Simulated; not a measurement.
## Molecular dynamics of ZrCu2P2

Input:

```yaml
accuracy: low
crystal:
  lattice:
    - [-3.873097, -6.708401, 0.0]
    - [5.809646, -3.3542, 0.0]
    - [0.0, 0.0, 6.275644]
  atoms:
    - { symbol: Zr, position: [0.80581602, 0.46021411, 0.03634469] }
    - { symbol: Cu, position: [0.4888912, 0.65991216, 0.40471782] }
    - { symbol: Cu, position: [0.50766305, 0.30394964, 0.67861421] }
    - { symbol: P, position: [0.51800633, 0.61561792, 0.77333709] }
    - { symbol: P, position: [0.53060299, 0.33779807, 0.26921952] }
    - { symbol: Zr, position: [0.47691139, -0.07978898, 0.01383392] }
    - { symbol: Cu, position: [0.2795964, 0.1646612, 0.37554311] }
    - { symbol: Cu, position: [0.24948739, 0.80958099, 0.66317114] }
    - { symbol: P, position: [0.24239986, 0.14703726, 0.79044121] }
    - { symbol: P, position: [0.24364636, 0.83764738, 0.27424572] }
    - { symbol: Zr, position: [0.24835566, 0.44264892, 0.05099922] }
    - { symbol: Cu, position: [0.03877439, 0.63094953, 0.39557552] }
    - { symbol: Cu, position: [-0.00809176, 0.2917263, 0.70583797] }
    - { symbol: P, position: [-0.02191954, 0.61500318, 0.77815291] }
    - { symbol: P, position: [0.04238929, 0.27596081, 0.27910931] }
    - { symbol: Zr, position: [-0.00192185, -0.09287978, -0.04366734] }
    - { symbol: Cu, position: [0.76690075, 0.11278938, 0.3420101] }
    - { symbol: Cu, position: [0.75578632, 0.77258271, 0.62398937] }
    - { symbol: P, position: [0.75206561, 0.12289553, 0.8272593] }
    - { symbol: P, position: [0.74546549, 0.80185517, 0.22968858] }
basis:
  ecutwfc: 420.0
kpoints:
  mp_grid: { grid: [1, 1, 2] }
hamiltonian:
  xc: pbe
scf:
  occupations: { method: fermi_dirac, width: 0.05 }
  lower_state_search: "off"
md:
  timestep: 2
  n_steps: 230
  ensemble: nvt_langevin
  temperature: 1950.0
  initial_velocities: maxwell_boltzmann
  seed: 992125
  friction: 0.02
```

Run as:

```bash
$ dft run input.yaml --threads 1 --pin off --max-ram 3072MiB --backend cpu --events-out ev --progress --plain --runs-dir out
```

It goes on from the last frame of an earlier run, with new velocities.

Output, in part (step lines):

```
md step     0: t =     0.00 fs  T =  1852.5 K  F+E_penalty+E_count = -75790.17077365 eV  E_kin = 4.789083 eV  (13 SCF iters)
md step     1: t =     2.00 fs  T =  1675.3 K  F+E_penalty+E_count = -75790.14518979 eV  E_kin = 4.330899 eV  (11 SCF iters)
md step     2: t =     4.00 fs  T =  1575.8 K  F+E_penalty+E_count = -75790.11508615 eV  E_kin = 4.073846 eV  (11 SCF iters)
md step     3: t =     6.00 fs  T =  1424.2 K  F+E_penalty+E_count = -75790.10194891 eV  E_kin = 3.681856 eV  (11 SCF iters)
md step     4: t =     8.00 fs  T =  1432.4 K  F+E_penalty+E_count = -75790.11914142 eV  E_kin = 3.702971 eV  (11 SCF iters)
md step     5: t =    10.00 fs  T =  1682.5 K  F+E_penalty+E_count = -75790.18489423 eV  E_kin = 4.349606 eV  (8 SCF iters)
md step     6: t =    12.00 fs  T =  1825.6 K  F+E_penalty+E_count = -75790.26868431 eV  E_kin = 4.719664 eV  (9 SCF iters)
md step     7: t =    14.00 fs  T =  2104.7 K  F+E_penalty+E_count = -75790.31212828 eV  E_kin = 5.441007 eV  (8 SCF iters)
[... lines left out ...]
md step   230: t =   460.00 fs  T =  1670.0 K  F+E_penalty+E_count = -75788.87333703 eV  E_kin = 4.317214 eV  (10 SCF iters)
```

The steps, from the saved trajectory:

| time (fs) | T (K) | potential energy less start (eV) |
| --- | --- | --- |
| 0.0 | 1852 | 0.000 |
| 14.0 | 2105 | -0.141 |
| 28.0 | 1860 | 0.232 |
| 42.0 | 1433 | 0.713 |
| 56.0 | 1926 | 1.349 |
| 70.0 | 1944 | 1.672 |
| 84.0 | 2431 | 1.524 |
| 98.0 | 2708 | 1.904 |
| 112.0 | 2061 | 2.044 |
| 126.0 | 1595 | 1.896 |
| 140.0 | 1806 | 2.562 |
| 154.0 | 1775 | 2.838 |
| 168.0 | 2035 | 1.769 |
| 182.0 | 1983 | 1.549 |
| 196.0 | 1853 | 1.667 |
| 210.0 | 2377 | 2.043 |
| 224.0 | 2390 | 1.012 |
| 238.0 | 2455 | 0.488 |
| 252.0 | 2300 | 1.246 |
| 266.0 | 1281 | 1.977 |
| 280.0 | 1775 | 0.889 |
| 294.0 | 1392 | 0.755 |
| 308.0 | 1437 | 0.022 |
| 322.0 | 1664 | -0.481 |
| 336.0 | 1342 | -0.459 |
| 350.0 | 1424 | -0.400 |
| 364.0 | 1876 | -0.216 |
| 378.0 | 1390 | 0.013 |
| 392.0 | 2003 | -0.044 |
| 406.0 | 1614 | 1.290 |
| 420.0 | 1531 | 1.309 |
| 434.0 | 1799 | 1.573 |
| 448.0 | 2076 | 0.846 |

The run went to its last step. The mean temperature of the second half is 13 % below the set value. A run of 0.46 ps of so small a system gives no equilibrium averages. Limits of this set-up: coarse k mesh, low accuracy level.

Mean squared displacements from the first frame to the last, about the centre of mass: Zr 0.19 Å², Cu 0.22 Å², P 0.19 Å².

Last frame:

```xyz
20
Lattice="-3.8731 -6.7084 0.0000 5.8096 -3.3542 0.0000 0.0000 0.0000 6.2756" Properties=species:S:1:pos:R:3
Zr -0.336 -7.259 0.335
Cu 1.538 -5.752 2.540
Cu -0.461 -4.639 3.998
P 1.315 -5.990 4.779
P -0.602 -4.595 1.314
Zr -2.674 -3.489 0.249
Cu -0.360 -2.264 2.662
Cu 3.585 -4.968 4.466
P -0.220 -2.689 4.699
P 3.513 -4.670 1.482
Zr 1.679 -3.857 -0.050
Cu 2.735 -2.513 2.350
Cu 1.466 -1.184 3.862
P 3.143 -2.761 4.693
P 1.397 -1.426 1.371
Zr -0.533 -0.541 -0.477
Cu -2.236 -5.796 2.460
Cu 1.516 -8.085 4.170
P -2.133 -5.809 4.830
P 1.403 -8.053 1.812
```

The run took 24 min on 1 thread of Arm Neoverse V2, on a shared host, peak memory 0.73 GiB.
